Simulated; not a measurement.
# CH₅Cl₂InS: inputs that go wrong

3 inputs were typed for CH₅Cl₂InS. Each is run as it stands; the log then has to tell whether the result can be used.

Program: an electronic-structure code, Gaussian basis. Level of theory: the settings change from run to run. These are calculated values, not measurements.

**1. The geometry**

The structure was relaxed beforehand with PBE0-D4 in a triple-zeta def2 set. In takes a core potential in def2 sets; no spin-orbit term is included.

SMILES `[CH3][In-]([SH2+])([Cl])[Cl]`, 10 atoms, charge 0, spin multiplicity 1.

Atoms are counted from 1 here; the program's logs count them from 0.

Bond lengths: C1–In2 2.130 Å, C1–H6 1.089 Å, C1–H7 1.089 Å, C1–H8 1.090 Å, In2–S3 2.802 Å, In2–Cl4 2.357 Å, In2–Cl5 2.357 Å, S3–H9 1.346 Å, S3–H10 1.346 Å. Angles: In2–C1–H6 109.5°, In2–C1–H7 109.5°, In2–C1–H8 109.1°, H6–C1–H7 110.1°, H6–C1–H8 109.4°, H7–C1–H8 109.3°, C1–In2–S3 107.4°, C1–In2–Cl4 122.8°, C1–In2–Cl5 122.8°, S3–In2–Cl4 90.9°, S3–In2–Cl5 90.8°, Cl4–In2–Cl5 110.2°, In2–S3–H9 87.6°, In2–S3–H10 87.6°, H9–S3–H10 92.9°.

**2. Attempt 1**

File in.yaml:

```yaml
crystal:
  periodic: [false, false, false]
  atoms:
    - {symbol: C, position_ang: [-1.872612, -0.286963, 0.470558]}
    - {symbol: In, position_ang: [-0.150268, 0.451130, -0.496858]}
    - {symbol: S, position_ang: [2.130682, -0.675582, 0.656525]}
    - {symbol: Cl, position_ang: [0.454552, -0.324109, -2.660452]}
    - {symbol: Cl, position_ang: [0.702829, 2.599623, -0.149724]}
    - {symbol: H, position_ang: [-1.924348, -1.384014, 0.389240]}
    - {symbol: H, position_ang: [-1.837188, -0.038870, 1.566736]}
    - {symbol: H, position_ang: [-2.723993, 0.147806, 0.114550]}
    - {symbol: H, position_ang: [2.619609, 0.611215, 0.714052]}
    - {symbol: H, position_ang: [2.572371, -0.903049, -0.550358]}
basis:
  gaussian: {orbitals: def2-TZVP}
total_charge: 5
magnetization: {spin_polarized: true, initial_magnetization: 1}
hamiltonian: {xc: {name: SPW92}}
output: {forces: true}
```

On the command line:

```console
dft run in.yaml --threads 4 --pin off --events-out ev --progress --plain --max-ram 11315MiB
```

The program printed (excerpt; [...] marks lines left out):

```text
Functional definition: SPW92
  name "SPW92"
  cite "Dirac, Proc. Camb. Phil. Soc. 26, 376 (1930) doi:10.1017/S0305004100016108"
  cite "Slater, Phys. Rev. 81, 385 (1951) doi:10.1103/PhysRev.81.385"
  cite "Perdew & Wang, Phys. Rev. B 45, 13244 (1992) doi:10.1103/PhysRevB.45.13244"
[...]
1561 factors; their error is unknown
[...]
mean field -41937.91447737 eV, -1541.1899305041 hartree, gradient 9.0e-6 eV, S^2 1.600011; 12 other end points of the search recorded, 0 dependent functions left out
[...]
reference -41937.91452357 eV, -1541.1899322018 hartree; 39, 38 occupied and 183, 184 virtual orbitals, 1561 factors
Total energy: -41937.91452357 eV, -1541.1899322018 hartree
Atom 0 at    -1.872612    -0.286963     0.470558 Å, force    -1.147795    -3.482882     3.197730 eV/Å
Atom 1 at    -0.150268     0.451130    -0.496858 Å, force    -0.087710     0.291407    -0.568135 eV/Å
Atom 2 at     2.130682    -0.675582     0.656525 Å, force    -0.345308    -0.538854     2.793669 eV/Å
Atom 3 at     0.454552    -0.324109    -2.660452 Å, force     0.006238    -0.646870    -1.855605 eV/Å
Atom 4 at     0.702829     2.599623    -0.149724 Å, force     0.316737     2.196413     0.329450 eV/Å
Atom 5 at    -1.924348    -1.384014     0.389240 Å, force     0.857046    -1.514009    -1.246877 eV/Å
Atom 6 at    -1.837188    -0.038870     1.566736 Å, force     1.120648     1.453084     1.461972 eV/Å
Atom 7 at    -2.723993     0.147806     0.114550 Å, force    -3.557889     2.618653    -2.298191 eV/Å
Atom 8 at     2.619609     0.611215     0.714052 Å, force     1.132903     0.435917     0.420424 eV/Å
Atom 9 at     2.572371    -0.903049    -0.550358 Å, force     1.705130    -0.812858    -2.234437 eV/Å
Dipole moment:     0.516672    -0.739596     0.833667 e Å
```

Run time: 28 s. Hardware: 4 threads of Arm Neoverse V2, shared host; peak memory 0.84 GiB.

What is wrong: It ended without an error, which proves nothing about the input. The charge is far from anything that the molecule holds. The typed spin has to follow the charge. Its coordinates are also moved off the relaxed structure (shortest distance 1.02 Å, against 1.09 Å), and have to be restored too. It asks for charge +5; the species has 0. Its energy belongs to another ion. To mend it, type the charge that the molecule really has.

**3. Attempt 2**

File in.yaml:

```yaml
crystal:
  periodic: [false, false, false]
  atoms:
    - {symbol: C, position_ang: [-1.859365, -0.292682, 0.499746]}
    - {symbol: In, position_ang: [-0.207802, 0.405154, -0.511023]}
    - {symbol: S, position_ang: [2.158846, -0.662690, 0.683857]}
    - {symbol: Cl, position_ang: [0.502647, -0.365161, -2.676917]}
    - {symbol: Cl, position_ang: [0.748284, 2.628752, -0.142469]}
    - {symbol: H, position_ang: [-1.908842, -1.388803, 0.472235]}
    - {symbol: H, position_ang: [-1.870545, -0.089446, 1.563921]}
    - {symbol: H, position_ang: [-2.760288, 0.176667, 0.071564]}
    - {symbol: H, position_ang: [2.669252, 0.511293, 0.647219]}
    - {symbol: H, position_ang: [2.583390, -0.940807, -0.615543]}
basis:
  gaussian: {orbitals: def2-mTZVPP, final_grid: {core_spheres: 8, valence_spheres: 7, degree: 23}}
total_charge: 3
magnetization: {spin_polarized: true, initial_magnetization: 1}
hamiltonian: {xc: {name: CAM-B3LYP}, pseudopotentials: {relativity: none}}
```

Same command.

The program printed (excerpt; [...] marks lines left out):

```text
Functional definition: CAM-B3LYP
  name "CAM-B3LYP"
  cite "Yanai, Tew & Handy, Chem. Phys. Lett. 393, 51 (2004) doi:10.1016/j.cplett.2004.06.011"
  cite "Iikura, Tsuneda, Yanai & Hirao, J. Chem. Phys. 115, 3540 (2001) doi:10.1063/1.1383587"
  cite "Becke, Phys. Rev. A 38, 3098 (1988) doi:10.1103/PhysRevA.38.3098"
  cite "Lee, Yang & Parr, Phys. Rev. B 37, 785 (1988) doi:10.1103/PhysRevB.37.785"
  cite "Vosko, Wilk & Nusair, Can. J. Phys. 58, 1200 (1980) doi:10.1139/p80-159"
[...]
  # Exact exchange under (alpha + beta erf(omega r))/r, Becke's under what is left of 1/r.
[...]
1579 factors; integrals over basis functions are off by at most 1.2e-3 eV
480 factors; integrals over basis functions are off by at most 1.2e-5 eV
[...]
mean field -42132.06965860 eV, -1548.3250018109 hartree, gradient 2.0e-6 eV, S^2 1.778066; 10 other end points of the search recorded, 0 dependent functions left out
reference -42132.06978805 eV, -1548.3250065681 hartree; 40, 39 occupied and 121, 122 virtual orbitals, 1579 factors
Total energy: -42132.06978805 eV, -1548.3250065681 hartree
```

It took 39 s on 4 threads of Arm Neoverse V2, shared host; peak memory 0.91 GiB.

What is wrong: It ended without an error, which proves nothing about the input. The charge is far from anything that the molecule holds. The typed spin has to follow the charge. Its coordinates are also moved off the relaxed structure (shortest distance 1.08 Å, against 1.09 Å), and have to be restored too. It asks for charge +3; the species has 0. Its energy belongs to another ion. Cure: type the charge that the molecule really has.

**4. Attempt 3**

File in.yaml:

```yaml
crystal:
  periodic: [false, false, false]
  atoms:
    - {symbol: C, position_ang: [-1.858594, -0.314715, 0.510323]}
    - {symbol: In, position_ang: [-0.154720, 0.441184, -0.520540]}
    - {symbol: S, position_ang: [2.115520, -0.697853, 0.663112]}
    - {symbol: Cl, position_ang: [0.509883, -0.349400, -2.639468]}
    - {symbol: Cl, position_ang: [0.700496, 2.607695, -0.157007]}
    - {symbol: H, position_ang: [-1.899149, -1.397460, 0.399032]}
    - {symbol: H, position_ang: [-1.792665, -0.049283, 1.564665]}
    - {symbol: H, position_ang: [-2.758474, 0.126665, 0.082475]}
    - {symbol: H, position_ang: [2.655225, 0.535079, 0.679777]}
    - {symbol: H, position_ang: [2.565479, -0.953114, -0.579469]}
basis:
  gaussian: {orbitals: def2-TZVPD}
magnetization: {spin_polarized: true, initial_magnetization: 1}
hamiltonian: {xc: {name: LC-wPBE}}
scf: {lower_state_search: full}
```

Same command.

The program printed:

```text
Error: a molecule whose nuclei and cores have a total charge of 82 cannot have a net charge of 0 together with 1 unpaired electrons
```

Wall time 0.05 s (4 threads of Arm Neoverse V2, shared host).

**Diagnosis.** Refused before any calculation. The number of unpaired electrons doesn't fit the electron count. To mend it, make charge and initial_magnetization agree: an even electron count takes an even number of unpaired electrons.

**5. Summary**

| attempt | level | ended | cause | time |
| --- | --- | --- | --- | --- |
| 1 | SPW92/def2-TZVP | converged | the charge is far from anything that the molecule holds | 28 s |
| 2 | CAM-B3LYP/def2-mTZVPP | converged | the charge is far from anything that the molecule holds | 39 s |
| 3 | LC-wPBE/def2-TZVPD | refused | the number of unpaired electrons doesn't fit the electron count | 0.05 s |

**Reading.** 2 converged, 1 refused. A refusal costs next to no computing time. The dangerous case is the input that converges on a wrong geometry, charge, spin, basis or grid: often only a look at the input shows it.
